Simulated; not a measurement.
# H4CN2O: from the listed structure to its properties, part 2 of 3

This session takes H4CN2O and sets out to find the equilibrium cell.

DFT PBE+D3(BJ), scalar-relativistic, plane waves, PAW.

## Step 3: A loose first relaxation

File input.yaml:

```yaml
crystal:
  lattice:
    - [5.578, 0.0, 0.0]
    - [0.0, 5.578, 0.0]
    - [0.0, 0.0, 4.686]
  atoms:
    - { symbol: H, position: [0.2557, 0.7557, 0.2841] }
    - { symbol: H, position: [0.7557, 0.7443, 0.7159] }
    - { symbol: H, position: [0.7443, 0.2443, 0.2841] }
    - { symbol: H, position: [0.2443, 0.2557, 0.7159] }
    - { symbol: H, position: [0.1431, 0.6431, 0.9652] }
    - { symbol: H, position: [0.6431, 0.8569, 0.0348] }
    - { symbol: H, position: [0.8569, 0.3569, 0.9652] }
    - { symbol: H, position: [0.3569, 0.1431, 0.0348] }
    - { symbol: C, position: [0.0, 0.5, 0.32797] }
    - { symbol: C, position: [0.5, 0.0, 0.67203] }
    - { symbol: "N", position: [0.14499, 0.64499, 0.1784] }
    - { symbol: "N", position: [0.64499, 0.85501, 0.8216] }
    - { symbol: "N", position: [0.85501, 0.35501, 0.1784] }
    - { symbol: "N", position: [0.35501, 0.14499, 0.8216] }
    - { symbol: O, position: [0.0, 0.5, 0.59634] }
    - { symbol: O, position: [0.5, 0.0, 0.40366] }
basis:
  ecutwfc: 420
kpoints:
  mp_grid: { grid: [4, 4, 4] }
hamiltonian:
  xc: pbe
  dispersion: d3bj
scf:
  occupations: { method: gaussian, width: 0.1 }
output:
  forces: true
  stress: true
  eigenvalues: true
relax:
  adjacent_minimum: "off"
  f_tol: 0.05
  max_steps: 80
  cell: { stress_tol: 0.5 }
```

On the command line:

```bash
dft run input.yaml --threads 4 --pin off --max-ram 10240MiB --backend cpu --events-out ev --progress --plain --runs-dir out
```

Log:

```text
Warning: RAYON_NUM_THREADS=4 ignored (pool sized by the plan → 4); use --threads N
Engine: dft, x86_64-unknown-linux-gnu
Pseudopotentials: kind: paw
Pseudopotential: H, paw, valence charge 1, recommended cutoff 420 eV (normal), H.paw
Pseudopotential: C, paw, valence charge 4, recommended cutoff 420 eV (normal), C.paw
Pseudopotential: N, paw, valence charge 5, recommended cutoff 420 eV (normal), N.paw
Pseudopotential: O, paw, valence charge 6, recommended cutoff 420 eV (normal), O.paw
Functional definition: PBE
  parameter kappa = 0.804
  parameter beta = 0.06672455060314922
  exchange = pbe_x(kappa = kappa, mu = beta*pi^2/3)
  correlation = pbe_c(beta = beta)
Crystal: 16 atoms, lattice volume = 145.801 Å³
Basis set: ecut = 420 eV, 2867 PW (Γ), exchange–correlation on 80×80×64 points (8 copies of the dense FFT grid, shifted against one another)
Bands: 40, of which v1, the nominal top of the filled ones, is band 24 counted from 1 (23 counted from 0)
Symmetry: 8 space group operations
Space group: P-421m (ITA 113), of the structure as read, at distance tolerance 5.3e-5 Å
k-points: 18 of 64 (time reversal used)
Non-local potential: H, projectors of the file, l = 0: 2, l = 1: 1
Non-local potential: C, projectors of the file, l = 0: 2, l = 1: 2, l = 2: 1
Non-local potential: N, projectors of the file, l = 0: 2, l = 1: 2, l = 2: 1
Non-local potential: O, projectors of the file, l = 0: 2, l = 1: 2, l = 2: 1
PAW form: soft (Blöchl's): semilocal exchange-correlation on the pseudo side does not see the compensation charge
PAW one-centre angular grid: H, 110 points (default); XC on 64 Gauss nodes
PAW one-centre angular grid: C, 110 points (default); XC on 64 Gauss nodes
PAW one-centre angular grid: N, 110 points (default); XC on 64 Gauss nodes
PAW one-centre angular grid: O, 110 points (default); XC on 64 Gauss nodes
Initial density: superposition of atomic densities (neutral atoms: chi_scale 0, normalization atom), corrected by the library's trained network
Initial wavefunctions: pseudopotential atomic-orbital guess
Functional: x = pbe(κ = 0.804, μ = 0.2195149727645171), c = pbe(β = 0.06672455060314922)
SCF iter   1: F=—  HF=-3304.077032 eV  |F-HF|=—  |Δ(HF+E_count)|=         —  Δρ=4.46e-3  dr2=2.72e-2  ethr=1.77e-3  ⟨swp⟩=5.8  Hψ=3336  notcnv=0  defer=35
preconditioner: auto → Resta (q_TF=auto, 2.267 Å⁻¹)  ε∞=2.5  [insulator: Δε(μ)=5.141 eV  Ē_g=17.656 eV  σ=0.100 eV  W_gap=1.00  n_scr=30 (ndim 8)  ℏωp=21.3 eV  f_vac=0.189  D(μ)=0.00/eV (n_scr^D=0)  ε∞_Penn≈2.5]
SCF iter   2: F=—  HF=-3304.073517 eV  |F-HF|=—  |Δ(HF+E_count)|=   3.52e-3  Δρ=2.45e-3  dr2=4.28e-3  ethr=5.67e-5  ⟨swp⟩=2.1  Hψ=1291  notcnv=0  defer=44
SCF iter   3: F=—  HF=-3304.072301 eV  |F-HF|=—  |Δ(HF+E_count)|=   1.22e-3  Δρ=9.53e-4  dr2=9.01e-4  ethr=8.93e-6  ⟨swp⟩=2.2  Hψ=957  notcnv=0  defer=44
SCF iter   4: F=—  HF=-3304.072053 eV  |F-HF|=—  |Δ(HF+E_count)|=   2.48e-4  Δρ=3.48e-4  dr2=1.34e-4  ethr=1.88e-6  ⟨swp⟩=2.9  Hψ=1002  notcnv=0  defer=44
SCF iter   5: F=—  HF=-3304.072070 eV  |F-HF|=—  |Δ(HF+E_count)|=   1.70e-5  Δρ=7.69e-5  dr2=8.94e-6  ethr=2.80e-7  ⟨swp⟩=2.5  Hψ=996  notcnv=0  defer=44
SCF iter   6: F=—  HF=-3304.071902 eV  |F-HF|=—  |Δ(HF+E_count)|=   1.67e-4  Δρ=1.92e-5  dr2=6.62e-7  ethr=1.86e-8  ⟨swp⟩=2.1  Hψ=917  notcnv=0  defer=44
SCF iter   7: F=-3304.071903 eV  HF=-3304.071903 eV  |F-HF|=4.96e-8  |Δ(HF+E_count)|=   2.96e-7  Δρ=7.06e-6  dr2=6.53e-8  ethr=2.08e-10  ⟨swp⟩=12.0  Hψ=4101  notcnv=0
SCF 1 converged in 7 iterations: F = -3304.071903 eV  dr2 = 6.53e-8
relax step   1: F+E_penalty+E_count = -3304.07190276 eV  Δ(F+E_penalty+E_count) = +0.000e0 eV  max|allowed force component| = 8.677e-1 eV/Å  Δτ_max = 0.0000 Å  P = +3.932 GPa  Ω = 145.801 Å³  (7 SCF iters, dr2 threshold 1.00e-7 eV, accepted)
Crystal: 16 atoms, lattice volume = 145.044 Å³
Basis set: ecut = 420 eV, 2835 PW (Γ), exchange–correlation on 80×80×64 points (8 copies of the dense FFT grid, shifted against one another)
Initial density: handed on by an earlier stage of this run
Initial wavefunctions: those handed on with the density
iter 1 solved again at ethr=7.50e-5 eV; its pass at ethr=3.10e-3 eV (dr2=3.60e-2 eV) is discarded
SCF iter   1: F=—  HF=-3304.154281 eV  |F-HF|=—  |Δ(HF+E_count)|=         —  Δρ=6.75e-3  dr2=3.68e-2  ethr=7.50e-5  ⟨swp⟩=2.2  Hψ=3051  notcnv=0
preconditioner: auto → Resta (q_TF=auto, 2.269 Å⁻¹)  ε∞=2.5  [insulator: Δε(μ)=5.056 eV  Ē_g=17.492 eV  σ=0.100 eV  W_gap=1.00  n_scr=30 (ndim 8)  ℏωp=21.4 eV  f_vac=0.182  D(μ)=0.00/eV (n_scr^D=0)  ε∞_Penn≈2.5]
SCF iter   2: F=—  HF=-3304.146300 eV  |F-HF|=—  |Δ(HF+E_count)|=   7.98e-3  Δρ=2.66e-3  dr2=3.79e-3  ethr=7.50e-5  ⟨swp⟩=2.4  Hψ=1021  notcnv=0
SCF iter   3: F=—  HF=-3304.146411 eV  |F-HF|=—  |Δ(HF+E_count)|=   1.11e-4  Δρ=8.59e-4  dr2=4.14e-4  ethr=7.90e-6  ⟨swp⟩=2.5  Hψ=1106  notcnv=0
SCF iter   4: F=—  HF=-3304.146365 eV  |F-HF|=—  |Δ(HF+E_count)|=   4.57e-5  Δρ=2.68e-4  dr2=6.40e-5  ethr=8.62e-7  ⟨swp⟩=2.6  Hψ=1178  notcnv=0
SCF iter   5: F=—  HF=-3304.146373 eV  |F-HF|=—  |Δ(HF+E_count)|=   7.43e-6  Δρ=8.27e-5  dr2=7.26e-6  ethr=1.33e-7  ⟨swp⟩=2.8  Hψ=1217  notcnv=0
SCF iter   6: F=-3304.146375 eV  HF=-3304.146374 eV  |F-HF|=8.99e-7  |Δ(HF+E_count)|=   9.89e-7  Δρ=2.55e-5  dr2=7.49e-7  ethr=3.33e-9  ⟨swp⟩=9.4  Hψ=3492  notcnv=0
the search or the solves at the SCF's close seem to have found levels that the self-consistency loop had missed (the run counts 1). By its estimate they hold under 1e-12 electrons; where the run keeps them, the occupations were computed again with them
SCF 2 converged in 6 iterations: F = -3304.146375 eV  dr2 = 7.49e-7
relax step   2: F+E_penalty+E_count = -3304.14637467 eV  Δ(F+E_penalty+E_count) = -7.447e-2 eV  max|allowed force component| = 3.332e-1 eV/Å  Δτ_max = 0.0306 Å  P = +1.161 GPa  Ω = 145.044 Å³  energy of the carried Pulay correction = +3.048e-3 eV  (6 SCF iters, dr2 threshold 1.60e-6 eV, accepted)
Crystal: 16 atoms, lattice volume = 145.102 Å³
iter 1 solved again at ethr=4.10e-5 eV; its pass at ethr=3.10e-3 eV (dr2=1.97e-2 eV) is discarded
SCF iter   1: F=—  HF=-3304.160036 eV  |F-HF|=—  |Δ(HF+E_count)|=         —  Δρ=5.90e-3  dr2=1.94e-2  ethr=4.10e-5  ⟨swp⟩=2.2  Hψ=3029  notcnv=0
preconditioner: auto → Resta (q_TF=auto, 2.269 Å⁻¹)  ε∞=2.5  [insulator: Δε(μ)=5.084 eV  Ē_g=17.466 eV  σ=0.100 eV  W_gap=1.00  n_scr=30 (ndim 8)  ℏωp=21.4 eV  f_vac=0.182  D(μ)=0.00/eV (n_scr^D=0)  ε∞_Penn≈2.5]
SCF iter   2: F=—  HF=-3304.156390 eV  |F-HF|=—  |Δ(HF+E_count)|=   3.65e-3  Δρ=2.78e-3  dr2=3.66e-3  ethr=4.04e-5  ⟨swp⟩=2.1  Hψ=1045  notcnv=0
SCF iter   3: F=—  HF=-3304.156101 eV  |F-HF|=—  |Δ(HF+E_count)|=   2.88e-4  Δρ=6.34e-4  dr2=3.22e-4  ethr=7.62e-6  ⟨swp⟩=2.8  Hψ=1192  notcnv=0
SCF iter   4: F=—  HF=-3304.155920 eV  |F-HF|=—  |Δ(HF+E_count)|=   1.82e-4  Δρ=1.39e-4  dr2=1.49e-5  ethr=6.71e-7  ⟨swp⟩=2.1  Hψ=1115  notcnv=0
SCF iter   5: F=—  HF=-3304.155927 eV  |F-HF|=—  |Δ(HF+E_count)|=   7.54e-6  Δρ=7.01e-5  dr2=6.06e-6  ethr=3.33e-9  ⟨swp⟩=9.3  Hψ=3850  notcnv=0
SCF iter   6: F=-3304.155927 eV  HF=-3304.155927 eV  |F-HF|=1.20e-7  |Δ(HF+E_count)|=   6.62e-7  Δρ=1.56e-5  dr2=2.78e-7  ethr=3.33e-9  ⟨swp⟩=2.7  Hψ=2552  notcnv=0
SCF 3 converged in 6 iterations: F = -3304.155927 eV  dr2 = 2.78e-7
relax step   3: F+E_penalty+E_count = -3304.15592683 eV  Δ(F+E_penalty+E_count) = -9.552e-3 eV  max|allowed force component| = 1.628e-1 eV/Å  Δτ_max = 0.0209 Å  P = -0.075 GPa  Ω = 145.102 Å³  energy of the carried Pulay correction = +2.814e-3 eV  (6 SCF iters, dr2 threshold 1.60e-6 eV, accepted)
Crystal: 16 atoms, lattice volume = 144.455 Å³
Basis set: ecut = 420 eV, 2803 PW (Γ), exchange–correlation on 80×80×64 points (8 copies of the dense FFT grid, shifted against one another)
iter 1 solved again at ethr=9.31e-6 eV; its pass at ethr=3.10e-3 eV (dr2=4.47e-3 eV) is discarded
SCF iter   1: F=—  HF=-3304.160320 eV  |F-HF|=—  |Δ(HF+E_count)|=         —  Δρ=2.81e-3  dr2=4.52e-3  ethr=9.31e-6  ⟨swp⟩=2.8  Hψ=2969  notcnv=0
preconditioner: auto → Resta (q_TF=auto, 2.271 Å⁻¹)  ε∞=2.5  [insulator: Δε(μ)=5.117 eV  Ē_g=17.487 eV  σ=0.100 eV  W_gap=1.00  n_scr=30 (ndim 8)  ℏωp=21.4 eV  f_vac=0.180  D(μ)=0.00/eV (n_scr^D=0)  ε∞_Penn≈2.5]
SCF iter   2: F=—  HF=-3304.159653 eV  |F-HF|=—  |Δ(HF+E_count)|=   6.68e-4  Δρ=1.36e-3  dr2=9.32e-4  ethr=9.31e-6  ⟨swp⟩=1.0  Hψ=720  notcnv=0
SCF iter   3: F=—  HF=-3304.159487 eV  |F-HF|=—  |Δ(HF+E_count)|=   1.66e-4  Δρ=2.57e-4  dr2=6.42e-5  ethr=1.94e-6  ⟨swp⟩=2.9  Hψ=1186  notcnv=0
SCF iter   4: F=—  HF=-3304.159479 eV  |F-HF|=—  |Δ(HF+E_count)|=   7.23e-6  Δρ=8.07e-5  dr2=5.63e-6  ethr=1.34e-7  ⟨swp⟩=2.0  Hψ=1126  notcnv=0
SCF iter   5: F=-3304.159481 eV  HF=-3304.159481 eV  |F-HF|=4.24e-7  |Δ(HF+E_count)|=   1.67e-6  Δρ=3.12e-5  dr2=1.35e-6  ethr=3.33e-9  ⟨swp⟩=8.6  Hψ=3575  notcnv=0
SCF 4 converged in 5 iterations: F = -3304.159481 eV  dr2 = 1.35e-6
relax step   4: F+E_penalty+E_count = -3304.15948072 eV  Δ(F+E_penalty+E_count) = -3.554e-3 eV  max|allowed force component| = 6.847e-2 eV/Å  Δτ_max = 0.0119 Å  P = -0.122 GPa  Ω = 144.455 Å³  energy of the carried Pulay correction = +5.435e-3 eV  (5 SCF iters, dr2 threshold 1.60e-6 eV, accepted)
Crystal: 16 atoms, lattice volume = 144.347 Å³
iter 1 solved again at ethr=1.86e-6 eV; its pass at ethr=3.10e-3 eV (dr2=8.92e-4 eV) is discarded
SCF iter   1: F=—  HF=-3304.160518 eV  |F-HF|=—  |Δ(HF+E_count)|=         —  Δρ=1.23e-3  dr2=8.43e-4  ethr=1.86e-6  ⟨swp⟩=2.2  Hψ=2847  notcnv=0
preconditioner: auto → Resta (q_TF=auto, 2.271 Å⁻¹)  ε∞=2.5  [insulator: Δε(μ)=5.128 eV  Ē_g=17.497 eV  σ=0.100 eV  W_gap=1.00  n_scr=30 (ndim 8)  ℏωp=21.4 eV  f_vac=0.181  D(μ)=0.00/eV (n_scr^D=0)  ε∞_Penn≈2.5]
SCF iter   2: F=—  HF=-3304.160378 eV  |F-HF|=—  |Δ(HF+E_count)|=   1.40e-4  Δρ=5.88e-4  dr2=1.71e-4  ethr=1.76e-6  ⟨swp⟩=1.0  Hψ=720  notcnv=0
SCF iter   3: F=—  HF=-3304.160234 eV  |F-HF|=—  |Δ(HF+E_count)|=   1.44e-4  Δρ=1.10e-4  dr2=1.18e-5  ethr=3.57e-7  ⟨swp⟩=2.9  Hψ=1127  notcnv=0
SCF iter   4: F=—  HF=-3304.160232 eV  |F-HF|=—  |Δ(HF+E_count)|=   1.55e-6  Δρ=4.06e-5  dr2=1.50e-6  ethr=2.45e-8  ⟨swp⟩=2.0  Hψ=1127  notcnv=0
SCF iter   5: F=-3304.160232 eV  HF=-3304.160232 eV  |F-HF|=8.57e-8  |Δ(HF+E_count)|=   6.19e-8  Δρ=1.03e-5  dr2=1.05e-7  ethr=6.10e-10  ⟨swp⟩=7.8  Hψ=3373  notcnv=0
SCF 5 converged in 5 iterations: F = -3304.160232 eV  dr2 = 1.05e-7
relax step   5: F+E_penalty+E_count = -3304.16023246 eV  Δ(F+E_penalty+E_count) = -7.517e-4 eV  max|allowed force component| = 1.528e-2 eV/Å  Δτ_max = 0.0048 Å  P = -0.050 GPa  Ω = 144.347 Å³  energy of the carried Pulay correction = +5.872e-3 eV  (5 SCF iters, dr2 threshold 2.93e-7 eV, accepted)
Initial wavefunctions: pseudopotential atomic-orbital guess (no wavefunctions were taken with the density)
iter 1 solved again at ethr=2.47e-7 eV; its pass at ethr=3.10e-3 eV (dr2=1.19e-4 eV) is discarded
SCF iter   1: F=—  HF=-3304.155070 eV  |F-HF|=—  |Δ(HF+E_count)|=         —  Δρ=7.03e-5  dr2=1.05e-6  ethr=2.47e-7  ⟨swp⟩=3.2  Hψ=5209  notcnv=0
preconditioner: auto → Resta (q_TF=auto, 2.271 Å⁻¹)  ε∞=2.5  [insulator: Δε(μ)=5.126 eV  Ē_g=17.495 eV  σ=0.100 eV  W_gap=1.00  n_scr=30 (ndim 8)  ℏωp=21.4 eV  f_vac=0.181  D(μ)=0.00/eV (n_scr^D=0)  ε∞_Penn≈2.5]
SCF iter   2: F=—  HF=-3304.154937 eV  |F-HF|=—  |Δ(HF+E_count)|=   1.33e-4  Δρ=3.50e-5  dr2=2.82e-7  ethr=2.18e-9  ⟨swp⟩=2.0  Hψ=1149  notcnv=0
SCF iter   3: F=—  HF=-3304.154938 eV  |F-HF|=—  |Δ(HF+E_count)|=   7.28e-7  Δρ=1.12e-5  dr2=8.24e-8  ethr=5.87e-10  ⟨swp⟩=2.4  Hψ=1189  notcnv=0
SCF iter   4: F=-3304.154938 eV  HF=-3304.154938 eV  |F-HF|=1.10e-9  |Δ(HF+E_count)|=   1.89e-8  Δρ=1.92e-6  dr2=3.20e-9  ethr=3.33e-11  ⟨swp⟩=5.5  Hψ=3191  notcnv=0
SCF 6 converged in 4 iterations: F = -3304.154938 eV  dr2 = 3.20e-9
relax step   6: F+E_penalty+E_count = -3304.15493768 eV  Δ(F+E_penalty+E_count) = +5.295e-3 eV  max|allowed force component| = 1.553e-2 eV/Å  Δτ_max = 0.0000 Å  P = -0.117 GPa  Ω = 144.347 Å³  stress off target by 2.46e-1 GPa  SCF on the basis re-selected at this cell (its energy is not comparable with the rows above)  (4 SCF iters)
basis re-selected at this cell: Δ(F+E_penalty+E_count) = +5.295e-3 eV, ΔP = -0.068 GPa vs the last step (what re-selecting the basis moved, of the pressure what is left beyond the Pulay correction that the steps carried, after the strain that the cell walked since its last selection, with what the two solves' SCF thresholds leave and, on support functions, any second-order correction that the steps lacked; it is no measure of the basis error at this ecutwfc). This SCF's stress stands 2.46e-1 GPa from its target on what of the cell is left free (relax.cell.stress_tol is 5.00e-1 GPa) and its largest allowed force component is 1.55e-2 eV/Å (relax.f_tol is 5.00e-2 eV/Å): within both
SCF converged after 4 iterations
Free energy (F): -3304.154938 eV
Harris-Foulkes:  -3304.154938 eV  (|F-HF|=1.10e-9)
Internal energy: -3304.154938 eV  (E = F + TS)
E sigma→0 (E₀):  -3304.154938 eV
Fermi energy:    2.823410 eV
--- Per-component energies (eV) ---
  E_band       = -366.396321
  E_kinetic    = 1173.852862
  E_local      = -3232.654732  (includes V_loc(G=0)·N_el)
  E_nonlocal   = 347.567874
  E_hartree    = 1107.710726
  E_xc         = -551.119738
  E_vxc        = -698.908115  (∫ρ·V_xc dr)
  E_paw        = -1032.523694  (= ΣΔE_a)
  E_vpaw       = -171.670192  (= ΣTr[D̂ρ^β])
  E_aug_tail   = -0.004620  (compensation charges beyond the density's cutoff)
  E_ewald      = -1116.018489
  E_disp       = -0.965126  (pairwise vdW)
  E_smearing   = -0.000000  (= −TS)
  E_closure    = -0.000000  (closes the sum)
  Σ components = -3304.154938   (vs F -3304.154938, Δ=0.00e0)
--- Forces (eV/Å), atoms counted from 1 ---
  atom   1  H     -0.00130033    -0.00130033    -0.00968157
  atom   2  H     -0.00130033     0.00130033     0.00968157
  atom   3  H      0.00130033     0.00130033    -0.00968157
  atom   4  H      0.00130033    -0.00130033     0.00968157
  atom   5  H      0.00062409     0.00062409     0.01085211
  atom   6  H      0.00062409    -0.00062409    -0.01085211
  atom   7  H     -0.00062409    -0.00062409     0.01085211
  atom   8  H     -0.00062409     0.00062409    -0.01085211
  atom   9  C     -0.00000000     0.00000000    -0.01552944
  atom  10  C     -0.00000000    -0.00000000     0.01552944
  atom  11  N     -0.00373288    -0.00373288     0.01122578
  atom  12  N     -0.00373288     0.00373288    -0.01122578
  atom  13  N      0.00373288     0.00373288     0.01122578
  atom  14  N      0.00373288    -0.00373288    -0.01122578
  atom  15  O      0.00000000    -0.00000000    -0.00574231
  atom  16  O      0.00000000     0.00000000     0.00574231
  max |Σ_I F_I| component: 7.81e-18 eV/Å
--- Stress (GPa, compression-positive) ---
       -0.052975       0.000000       0.000000
        0.000000      -0.052975      -0.000000
        0.000000      -0.000000      -0.246431
  P = ⅓ Tr σ = -0.1175 GPa (-1.175 kbar)
--- Band table (eV; the first three rows and the last of 18) ---
  k-point 0: bands = ["-20.1571", "-19.9497", "-16.6611", "-16.6095", "-15.5873", "-15.5873", "-9.5933", "-8.9142", "-8.1257", "-7.2050", "-7.2050", "-7.2028", "-5.8068", "-5.8068", "-4.1855", "-4.1855", "-3.8659", "-3.4078", "-0.8877", "-0.8877", "-0.8306", "-0.3836", "-0.3836", "0.2603", "5.3865", "6.0969", "6.0969", "8.1215", "9.4238", "9.7003", "9.7952", "9.7952", "10.7767", "11.0741", "11.5666", "11.6703", "12.5740", "12.5740", "12.7264", "12.7264"]
  k-point 1: bands = ["-20.0924", "-19.9104", "-16.9335", "-16.6302", "-15.5724", "-15.5724", "-9.3644", "-8.8552", "-7.6326", "-7.3556", "-7.3556", "-6.9513", "-5.7706", "-5.7706", "-4.4275", "-4.1901", "-4.1901", "-4.0412", "-0.7333", "-0.6817", "-0.6817", "-0.3762", "-0.3762", "0.1701", "5.9323", "6.2854", "6.2854", "8.2982", "9.0718", "9.3587", "9.6078", "9.6078", "9.7195", "11.0828", "11.4150", "11.8460", "11.9258", "11.9258", "13.0157", "13.0314"]
  k-point 2: bands = ["-20.0206", "-19.8711", "-17.1374", "-16.7176", "-15.5574", "-15.5574", "-9.1284", "-8.8464", "-7.4999", "-7.4999", "-6.7333", "-6.6171", "-5.7157", "-5.7157", "-5.0510", "-5.0375", "-4.2227", "-4.2227", "-0.6383", "-0.6383", "-0.6083", "-0.1837", "-0.1837", "0.0524", "6.4662", "6.4662", "6.6849", "7.5692", "8.7753", "9.2786", "9.4705", "9.4705", "9.9817", "10.8442", "11.3512", "11.4517", "11.4517", "12.3847", "12.7082", "12.7965"]
  k-point 17: bands = ["-19.9457", "-19.9457", "-16.9219", "-16.9219", "-15.5748", "-15.5748", "-8.9638", "-8.9638", "-7.5362", "-7.5362", "-6.6760", "-6.6760", "-5.7547", "-5.7547", "-5.0251", "-5.0251", "-4.2296", "-4.2296", "-0.7256", "-0.7256", "-0.2174", "-0.2174", "0.0328", "0.0328", "6.2763", "6.2763", "8.3358", "8.3358", "8.6552", "8.6552", "9.2324", "9.2324", "9.4769", "9.4769", "11.8584", "11.8584", "11.9730", "11.9730", "13.3500", "13.3500"]
--- Relaxed structure (5 steps of the walk, 5 accepted, 1 SCFs on fresh bases) ---
  F+E_penalty+E_count = -3304.15493768 eV   max|allowed force component| = 1.553e-2 eV/Å   (the final SCF, on the basis selected at the relaxed cell)
  cell:  # Å, volume = 144.3471 Å³
    - [5.553668134640921, 0.0, 0.0]
    - [0.0, 5.553668134640921, 1.3063088471445396e-32]
    - [0.0, 1.0974118425455919e-32, 4.680024369837879]
  atoms:
    - { symbol: H, position: [0.26073836515557686, 0.760738365155577, 0.28335100516961237] }
    - { symbol: H, position: [0.760738365155577, 0.739261634844423, 0.7166489948303876] }
    - { symbol: H, position: [0.739261634844423, 0.23926163484442314, 0.28335100516961237] }
    - { symbol: H, position: [0.23926163484442314, 0.26073836515557686, 0.7166489948303876] }
    - { symbol: H, position: [0.14475361528511266, 0.6447536152851128, 0.960657866548053] }
    - { symbol: H, position: [0.6447536152851128, 0.8552463847148873, 0.03934213345194686] }
    - { symbol: H, position: [0.8552463847148873, 0.3552463847148874, 0.960657866548053] }
    - { symbol: H, position: [0.3552463847148874, 0.14475361528511266, 0.03934213345194686] }
    - { symbol: C, position: [3.948163612156967e-20, 0.5, 0.32824447865568873] }
    - { symbol: C, position: [0.5, -1.9740818060785645e-20, 0.6717555213443113] }
    - { symbol: N, position: [0.14673214110937016, 0.64673214110937, 0.17848579395255923] }
    - { symbol: N, position: [0.64673214110937, 0.85326785889063, 0.8215142060474407] }
    - { symbol: N, position: [0.85326785889063, 0.35326785889062984, 0.17848579395255923] }
    - { symbol: N, position: [0.35326785889062984, 0.14673214110937016, 0.8215142060474407] }
    - { symbol: O, position: [3.948163612156995e-20, 0.5, 0.6002646001938945] }
    - { symbol: O, position: [0.5, -1.974081806078547e-20, 0.3997353998061055] }
```

Wall time 17 s (4 threads of Intel Xeon Platinum 8259CL at 2.50GHz (Skylake/Cascade Lake), shared host); peak memory 0.55 GiB.

The steps of the relaxation:

```csv
step,energy from step 1 (eV/cell),largest force component (eV/Å),pressure (GPa),volume (Å³)
1,0.0000,0.8677,3.93,145.80
2,-0.0745,0.3332,1.16,145.04
3,-0.0840,0.1628,-0.07,145.10
4,-0.0876,0.0685,-0.12,144.45
5,-0.0883,0.0153,-0.05,144.35
6,-0.0830,0.0155,-0.12,144.35
```

Step 1 is the start. Step 6 repeats the geometry before it on a plane-wave basis chosen anew for that cell, so its energy need not be comparable with the rows above.

|  | before | after | change |
| --- | --- | --- | --- |
| a (Å) | 5.578 | 5.554 | -0.4 % |
| b (Å) | 5.578 | 5.554 | -0.4 % |
| c (Å) | 4.686 | 4.680 | -0.1 % |
| volume (Å³/atom) | 9.11 | 9.02 | -1.0 % |
| shortest distance (Å) | 0.999 | 1.020 | +2.0 % |
| space group (0.01 Å) | P-42_1m | P-42_1m | same |

The run keeps the 8 symmetry operations of the start, so it could not have lowered the symmetry.

[end of part 2 of 3]
